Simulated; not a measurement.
# CH3Cl2FMoO2: one molecule under many settings

How do the results and run time of CH3Cl2FMoO2 respond when the settings are drawn wide?

The runs use an electronic-structure code, Gaussian basis; the settings change from run to run.

### 1 The relaxed structure

An earlier PBE0-D4 in a triple-zeta def2 set relaxation fixed the geometry. Mo takes a core potential in def2 sets; no spin-orbit term is included.

SMILES `C[O][Mo](=[O])([F])([Cl])[Cl]`, 10 atoms, charge 0, spin multiplicity 1.

Atoms are counted from 1 here; the program's logs count them from 0.

Bond lengths: C1–O2 1.399 Å, C1–H8 1.094 Å, C1–H9 1.097 Å, C1–H10 1.091 Å, O2–Mo3 1.833 Å, Mo3–O4 1.644 Å, Mo3–F5 1.858 Å, Mo3–Cl6 2.303 Å, Mo3–Cl7 2.287 Å. Angles: O2–C1–H8 110.4°, O2–C1–H9 108.6°, O2–C1–H10 108.6°, H8–C1–H9 109.3°, H8–C1–H10 109.9°, H9–C1–H10 109.9°, C1–O2–Mo3 136.9°, O2–Mo3–O4 102.8°, O2–Mo3–F5 87.7°, O2–Mo3–Cl6 85.6°, O2–Mo3–Cl7 154.7°, O4–Mo3–F5 109.8°, O4–Mo3–Cl6 107.8°, O4–Mo3–Cl7 102.5°, F5–Mo3–Cl6 142.4°, F5–Mo3–Cl7 84.6°, Cl6–Mo3–Cl7 85.9°.

### 2 revPBE/ANO-RCC-VTZP

Options: atoms shaken by 0.08 Å, D4 dispersion.

in.yaml reads:

```yaml
crystal:
  periodic: [false, false, false]
  atoms:
    - {symbol: C, position_ang: [0.250111, -1.612007, -0.001824]}
    - {symbol: O, position_ang: [-0.480911, -0.360794, -0.284762]}
    - {symbol: Mo, position_ang: [-0.320128, 1.206203, -0.158181]}
    - {symbol: O, position_ang: [-1.891492, 1.806384, -0.465306]}
    - {symbol: F, position_ang: [0.876647, 1.063651, -1.633789]}
    - {symbol: Cl, position_ang: [-0.325707, 0.651913, 2.161650]}
    - {symbol: Cl, position_ang: [0.781118, 3.154420, 0.211384]}
    - {symbol: H, position_ang: [1.237216, -1.656629, -0.349982]}
    - {symbol: H, position_ang: [0.348986, -1.942874, 1.076624]}
    - {symbol: H, position_ang: [-0.212196, -2.553325, -0.208863]}
basis:
  gaussian: {orbitals: ANO-RCC-VTZP}
hamiltonian: {xc: {name: revPBE}, dispersion: d4}
```

Command:

```
$ dft run in.yaml --threads 4 --pin off --events-out ev --progress --plain --max-ram 11315MiB
```

The log of the run:

```text
Functional definition: revPBE
  name "revPBE"
  cite "Zhang & Yang, Phys. Rev. Lett. 80, 890 (1998) doi:10.1103/PhysRevLett.80.890"
  cite "Perdew, Burke & Ernzerhof, Phys. Rev. Lett. 77, 3865 (1996) doi:10.1103/PhysRevLett.77.3865"
  parameter kappa = 1.245
  parameter beta = 0.06672455060314922
  exchange = pbe_x(kappa = kappa, mu = beta*pi^2/3)
  correlation = pbe_c(beta = beta)
2282 factors; their error is unknown
mean field evaluation 1: about -143168.9381 eV, gradient 1.0e2 eV
mean field evaluation 2: about -142905.2068 eV, gradient 3.5e2 eV
mean field evaluation 4: about -143174.5032 eV, gradient 7.9e1 eV
mean field evaluation 8: about -143185.2743 eV, gradient 7.2e0 eV
mean field evaluation 16: about -143185.3267 eV, gradient 4.5e-2 eV
mean field -143185.32672337 eV, -5261.9637025837 hartree, gradient 6.7e-5 eV, S^2 0.000000; 0 other end points of the search recorded, 0 dependent functions left out
reference -143185.32681824 eV, -5261.9637060701 hartree; 55, 55 occupied and 243, 243 virtual orbitals, 2282 factors
Total energy: -143186.22850282 eV, -5261.9968423669 hartree
Relativity: scalar
```

It took 10 s on 4 threads of Arm Neoverse V2, shared host; peak memory 0.89 GiB.

### 3 r2SCANh/ANO-RCC-VTZP

This run has multiplicity 3, restricted open-shell orbitals, atoms shaken by 0.03 Å.

in.yaml reads:

```yaml
crystal:
  periodic: [false, false, false]
  atoms:
    - {symbol: C, position_ang: [0.228195, -1.729365, 0.002424]}
    - {symbol: O, position_ang: [-0.432721, -0.581674, -0.326242]}
    - {symbol: Mo, position_ang: [-0.368525, 1.255349, -0.072329]}
    - {symbol: O, position_ang: [-1.832548, 1.759537, -0.521423]}
    - {symbol: F, position_ang: [0.776638, 1.229469, -1.642403]}
    - {symbol: Cl, position_ang: [-0.359054, 0.799682, 2.096742]}
    - {symbol: Cl, position_ang: [0.745703, 3.140613, 0.374519]}
    - {symbol: H, position_ang: [1.264763, -1.622642, -0.473534]}
    - {symbol: H, position_ang: [0.314739, -1.758523, 1.112434]}
    - {symbol: H, position_ang: [-0.296038, -2.587895, -0.316608]}
basis:
  gaussian: {orbitals: ANO-RCC-VTZP}
magnetization: {spin_polarized: false, initial_magnetization: 2}
hamiltonian: {xc: {name: r2SCANh}}
```

Same command.

The log of the run (excerpt; [...] marks lines left out):

```text
Functional definition: r2SCANh
  name "r2SCANh"
  cite "Bursch, Neugebauer, Ehlert & Grimme, J. Chem. Phys. 156, 134105 (2022) doi:10.1063/5.0086040"
  cite "Furness, Kaplan, Ning, Perdew & Sun, J. Phys. Chem. Lett. 11, 8208 (2020) doi:10.1021/acs.jpclett.0c02405"
  cite "Furness, Kaplan, Ning, Perdew & Sun, J. Phys. Chem. Lett. 11, 9248 (2020) doi:10.1021/acs.jpclett.0c03077"
  parent r2scan
[...]
2356 factors; their error is unknown
[...]
mean field -143189.46469211 eV, -5262.1157701300 hartree, gradient 2.8e-5 eV, S^2 2.000000; 11 other end points of the search recorded, 0 dependent functions left out
reference -143189.46472473 eV, -5262.1157713286 hartree; 56, 54 occupied and 242, 244 virtual orbitals, 2356 factors
Total energy: -143189.46472473 eV, -5262.1157713286 hartree
Relativity: scalar
```

Run time: 3.5 min. Hardware: 4 threads of Arm Neoverse V2, shared host; peak memory 2.7 GiB.

### 4 MP2/STO-3G


in.yaml reads:

```yaml
crystal:
  periodic: [false, false, false]
  atoms:
    - {symbol: C, position_ang: [0.232378, -1.711425, -0.012946]}
    - {symbol: O, position_ang: [-0.501792, -0.570500, -0.352288]}
    - {symbol: Mo, position_ang: [-0.324754, 1.242476, -0.152514]}
    - {symbol: O, position_ang: [-1.817560, 1.799791, -0.557801]}
    - {symbol: F, position_ang: [0.769430, 1.226707, -1.653698]}
    - {symbol: Cl, position_ang: [-0.323830, 0.813614, 2.109818]}
    - {symbol: Cl, position_ang: [0.795767, 3.164528, 0.378639]}
    - {symbol: H, position_ang: [1.227684, -1.674220, -0.466015]}
    - {symbol: H, position_ang: [0.331783, -1.751206, 1.078576]}
    - {symbol: H, position_ang: [-0.305806, -2.590766, -0.368871]}
basis:
  gaussian: {orbitals: STO-3G}
hamiltonian: {xc: {name: HF}}
correlation: {method: mp2}
accuracy: high
output: {forces: true}
```

Launched as before.

The log of the run (excerpt; [...] marks lines left out):

```text
Functional definition: HF
  name "HF"
  cite "Fock, Z. Phys. 61, 126 (1930) doi:10.1007/BF01340294"
  parent pbe
[...]
1533 factors; integrals over basis functions are off by at most 1.2e-8 eV
[...]
mean field -139600.97587390 eV, -5130.2412384257 hartree, gradient 3.5e-8 eV, S^2 0.000000; 0 other end points of the search recorded, 0 dependent functions left out
28 core orbitals not correlated: weight in the atoms' cores, before any rotation towards them, 0.999 or more for the frozen orbitals, at most 0.000 for the correlated occupied ones
reference -139600.97587390 eV, -5130.2412384257 hartree; 27, 27 occupied and 13, 13 virtual orbitals, 1533 factors
second order -13.45087336 eV of doubles, -0.00000000 eV of singles
[...]
Total energy: -139614.42674726 eV, -5130.7355489044 hartree
Atom 0 at     0.232378    -1.711425    -0.012946 Å, force     0.726633    -0.808390     0.405238 eV/Å
Atom 1 at    -0.501792    -0.570500    -0.352288 Å, force    -1.808034     3.132662    -0.663888 eV/Å
Atom 2 at    -0.324754     1.242476    -0.152514 Å, force     4.586892    -3.186592    -1.904131 eV/Å
Atom 3 at    -1.817560     1.799791    -0.557801 Å, force    -2.882523     1.023818    -1.034074 eV/Å
Atom 4 at     0.769430     1.226707    -1.653698 Å, force    -1.597082     0.243631     1.771074 eV/Å
Atom 5 at    -0.323830     0.813614     2.109818 Å, force    -0.078555    -0.188724     0.999716 eV/Å
Atom 6 at     0.795767     3.164528     0.378639 Å, force     0.353444     1.025342     0.148435 eV/Å
Atom 7 at     1.227684    -1.674220    -0.466015 Å, force     0.839829    -0.153120    -0.294454 eV/Å
Atom 8 at     0.331783    -1.751206     1.078576 Å, force     0.179617    -0.188438     0.815080 eV/Å
Atom 9 at    -0.305806    -2.590766    -0.368871 Å, force    -0.320219    -0.900189    -0.242996 eV/Å
Dipole moment:    -0.301354    -0.974628    -0.759648 e Å
```

Wall time 3.5 s (4 threads of Arm Neoverse V2, shared host); peak memory 0.28 GiB.

Largest force 5.901 eV/Å, dipole 6.11 D.

### 5 r2SCAN/def2-mTZVP

This run has coordinates scaled by 1.12, a grid of angular degree 47, D4 dispersion, high accuracy.

in.yaml reads:

```yaml
crystal:
  periodic: [false, false, false]
  atoms:
    - {symbol: C, position_ang: [0.260264, -1.916796, -0.014500]}
    - {symbol: O, position_ang: [-0.562007, -0.638960, -0.394563]}
    - {symbol: Mo, position_ang: [-0.363725, 1.391573, -0.170815]}
    - {symbol: O, position_ang: [-2.035667, 2.015765, -0.624737]}
    - {symbol: F, position_ang: [0.861762, 1.373911, -1.852142]}
    - {symbol: Cl, position_ang: [-0.362690, 0.911248, 2.362997]}
    - {symbol: Cl, position_ang: [0.891259, 3.544271, 0.424076]}
    - {symbol: H, position_ang: [1.375006, -1.875126, -0.521936]}
    - {symbol: H, position_ang: [0.371597, -1.961350, 1.208005]}
    - {symbol: H, position_ang: [-0.342503, -2.901658, -0.413135]}
basis:
  gaussian: {orbitals: def2-mTZVP, final_grid: {core_spheres: 20, valence_spheres: 16, degree: 47}}
hamiltonian: {xc: {name: r2SCAN}, dispersion: d4}
accuracy: high
output: {forces: true}
```

Same command.

The log of the run (excerpt; [...] marks lines left out):

```text
Functional definition: r2SCAN
  name "r2SCAN"
  cite "Furness, Kaplan, Ning, Perdew & Sun, J. Phys. Chem. Lett. 11, 8208 (2020) doi:10.1021/acs.jpclett.0c02405"
  cite "Furness, Kaplan, Ning, Perdew & Sun, J. Phys. Chem. Lett. 11, 9248 (2020) doi:10.1021/acs.jpclett.0c03077"
  parent r2scan
[...]
3436 factors; integrals over basis functions are off by at most 2.9e-8 eV
[...]
mean field -34799.74952678 eV, -1278.8672069916 hartree, gradient 2.2e-8 eV, S^2 0.000000; 1 other end points of the search recorded, 0 dependent functions left out
[...]
reference -34799.74952868 eV, -1278.8672070616 hartree; 41, 41 occupied and 131, 131 virtual orbitals, 3436 factors
Total energy: -34799.82421972 eV, -1278.8699519067 hartree
Atom 0 at     0.260264    -1.916796    -0.014500 Å, force     0.338424     0.092083     0.267292 eV/Å
Atom 1 at    -0.562007    -0.638960    -0.394563 Å, force     1.743195     0.736644     1.021688 eV/Å
Atom 2 at    -0.363725     1.391573    -0.170815 Å, force    -2.833654     0.016813    -1.782732 eV/Å
Atom 3 at    -2.035667     2.015765    -0.624737 Å, force     6.097899    -2.319486     1.655101 eV/Å
Atom 4 at     0.861762     1.373911    -1.852142 Å, force    -2.067956     0.054808     2.871562 eV/Å
Atom 5 at    -0.362690     0.911248     2.362997 Å, force     0.028424     0.469408    -2.465993 eV/Å
Atom 6 at     0.891259     3.544271     0.424076 Å, force    -1.318387    -2.259351    -0.601584 eV/Å
Atom 7 at     1.375006    -1.875126    -0.521936 Å, force    -2.908754     0.105216     1.206505 eV/Å
Atom 8 at     0.371597    -1.961350     1.208005 Å, force    -0.399063     0.328910    -3.079979 eV/Å
Atom 9 at    -0.342503    -2.901658    -0.413135 Å, force     1.319872     2.774955     0.908141 eV/Å
Dipole moment:     0.123422    -0.950680     0.071929 e Å
```

Wall time 14 s (4 threads of Arm Neoverse V2, shared host); peak memory 0.75 GiB.

Largest force 6.731 eV/Å, dipole 4.62 D.

### 6 BHLYP/def2-mTZVP

Set apart from the defaults: atoms shaken by 0.03 Å, D3(BJ) dispersion, high accuracy.

in.yaml reads:

```yaml
crystal:
  periodic: [false, false, false]
  atoms:
    - {symbol: C, position_ang: [0.196058, -1.724577, 0.000978]}
    - {symbol: O, position_ang: [-0.501281, -0.576833, -0.360025]}
    - {symbol: Mo, position_ang: [-0.343210, 1.292138, -0.201056]}
    - {symbol: O, position_ang: [-1.838773, 1.766955, -0.499933]}
    - {symbol: F, position_ang: [0.723553, 1.220782, -1.623445]}
    - {symbol: Cl, position_ang: [-0.372582, 0.857767, 2.088142]}
    - {symbol: Cl, position_ang: [0.818701, 3.218533, 0.323272]}
    - {symbol: H, position_ang: [1.263920, -1.676717, -0.407705]}
    - {symbol: H, position_ang: [0.329110, -1.743329, 1.090270]}
    - {symbol: H, position_ang: [-0.326669, -2.612573, -0.369084]}
basis:
  gaussian: {orbitals: def2-mTZVP}
hamiltonian: {xc: {name: BHLYP}, dispersion: d3bj}
accuracy: high
output: {forces: true}
```

Launched as before.

The log of the run (excerpt; [...] marks lines left out):

```text
Functional definition: BHLYP
  name "BHLYP"
  cite "Becke, J. Chem. Phys. 98, 1372 (1993) doi:10.1063/1.464304"
  cite "Becke, Phys. Rev. A 38, 3098 (1988) doi:10.1103/PhysRevA.38.3098"
  cite "Lee, Yang & Parr, Phys. Rev. B 37, 785 (1988) doi:10.1103/PhysRevB.37.785"
[...]
3429 factors; integrals over basis functions are off by at most 1.8e-8 eV
[...]
mean field -34797.85441016 eV, -1278.7975627403 hartree, gradient 9.2e-8 eV, S^2 0.000000; 0 other end points of the search recorded, 0 dependent functions left out
[...]
reference -34797.85444505 eV, -1278.7975640227 hartree; 41, 41 occupied and 131, 131 virtual orbitals, 3429 factors
Total energy: -34798.38831388 eV, -1278.8171833404 hartree
Atom 0 at     0.196058    -1.724577     0.000978 Å, force     2.021810     0.135692    -0.165576 eV/Å
Atom 1 at    -0.501281    -0.576833    -0.360025 Å, force    -0.360896     0.899654    -0.041375 eV/Å
Atom 2 at    -0.343210     1.292138    -0.201056 Å, force     1.226064    -2.625872     3.399382 eV/Å
Atom 3 at    -1.838773     1.766955    -0.499933 Å, force    -2.732261     1.157890    -1.023514 eV/Å
Atom 4 at     0.723553     1.220782    -1.623445 Å, force     1.608012     0.126386    -2.559732 eV/Å
Atom 5 at    -0.372582     0.857767     2.088142 Å, force     0.155812     0.079972     0.114991 eV/Å
Atom 6 at     0.818701     3.218533     0.323272 Å, force    -0.116655     0.130025     0.042690 eV/Å
Atom 7 at     1.263920    -1.676717    -0.407705 Å, force    -1.628466    -0.235713     0.309789 eV/Å
Atom 8 at     0.329110    -1.743329     1.090270 Å, force    -0.407450    -0.123554    -0.302509 eV/Å
Atom 9 at    -0.326669    -2.612573    -0.369084 Å, force     0.234031     0.455519     0.225853 eV/Å
Dipole moment:     0.067827    -0.637532    -0.111600 e Å
```

Run time: 15 s. Hardware: 4 threads of Arm Neoverse V2, shared host; peak memory 1 GiB.

Largest force 4.467 eV/Å, dipole 3.13 D.

(Continued in part 2 of 2.)
